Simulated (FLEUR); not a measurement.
**SrNbO3: single point with PBEsol**

Crystal: SrNbO3.

```
Nb Sr O
1.0
     4.06969    0.00000    0.00000
     0.00000    4.06969    0.00000
     0.00000    0.00000    4.06969
Nb Sr O
1 1 3
Direct
  0.00085 0.99065 0.00649
  0.50079 0.51509 0.49518
  0.50953 0.98496 0.00450
  0.99426 0.99784 0.50332
  0.98366 0.50068 0.98868
```

The cell comes from a database or a generator and needn't be the stable form of this composition.

The cell isn't the ideal one: atoms moved at random, drawn with an rms of 0.05 Å.

```yaml
Program: FLEUR MaX-R8.1 (later development tree)
Task: single point
Functional: PBEsol
Potentials_or_basis: all-electron
Basis: FLAPW
Kmax: 5.26 1/bohr
k_mesh: 7 × 7 × 7
Occupations: fermi-dirac, width 0.05 eV
Spin: no spin polarisation
```

```yaml
Largest_force: 0.890 eV/Å
Band_gap_on_the_k_mesh: none (metal or under the smearing width)
Valence_electrons_inside_the_program's_atomic_spheres: Nb 9.78; Sr 7.89; O 4.38, 4.37 (radii Nb 2.12, Sr 2.57, O 1.37 bohr)
```

Forces in eV/Å, atoms in the order of the input:
```
Nb  -0.040  0.623 -0.536
Sr   0.094 -0.113  0.119
O   -0.871  0.165  0.083
O    0.300 -0.099 -0.064
O    0.511 -0.580  0.398
```

Levels at points of the mesh, in eV from the Fermi level:
```
           k point  band 17  band 18  band 19  band 20  band 21  band 22  band 23  band 24
(0.00, 0.00, 0.00)    -4.50    -3.93    -3.88    -3.87    -1.09    -1.06    -0.98     1.57
```

Core levels (eV from the Fermi level):
```csv
atom,levels
1 Nb,"1s1/2 -18786.0, 2s1/2 -2626.1, 2p1/2 -2410.3, 2p3/2 -2314.6, 3s1/2 -436.5, 3p1/2 -355.3, 3p3/2 -339.8, 3d3/2 -196.3, 3d5/2 -193.4"
2 Sr,"1s1/2 -15915.3, 2s1/2 -2150.8, 2p1/2 -1957.3, 2p3/2 -1889.0, 3s1/2 -328.5, 3p1/2 -258.2, 3p3/2 -247.7, 3d3/2 -124.4, 3d5/2 -122.5"
3 O,1s1/2 -505.5
4 O,1s1/2 -505.5
5 O,1s1/2 -505.5
```

It took 16 min on 4 MPI ranks on AMD EPYC 9R45 96-Core Processor (Zen 5) (shared host).

Caveat: an odd number of electrons without spin polarisation forces a metal; a magnetic or distorted state may lie lower.
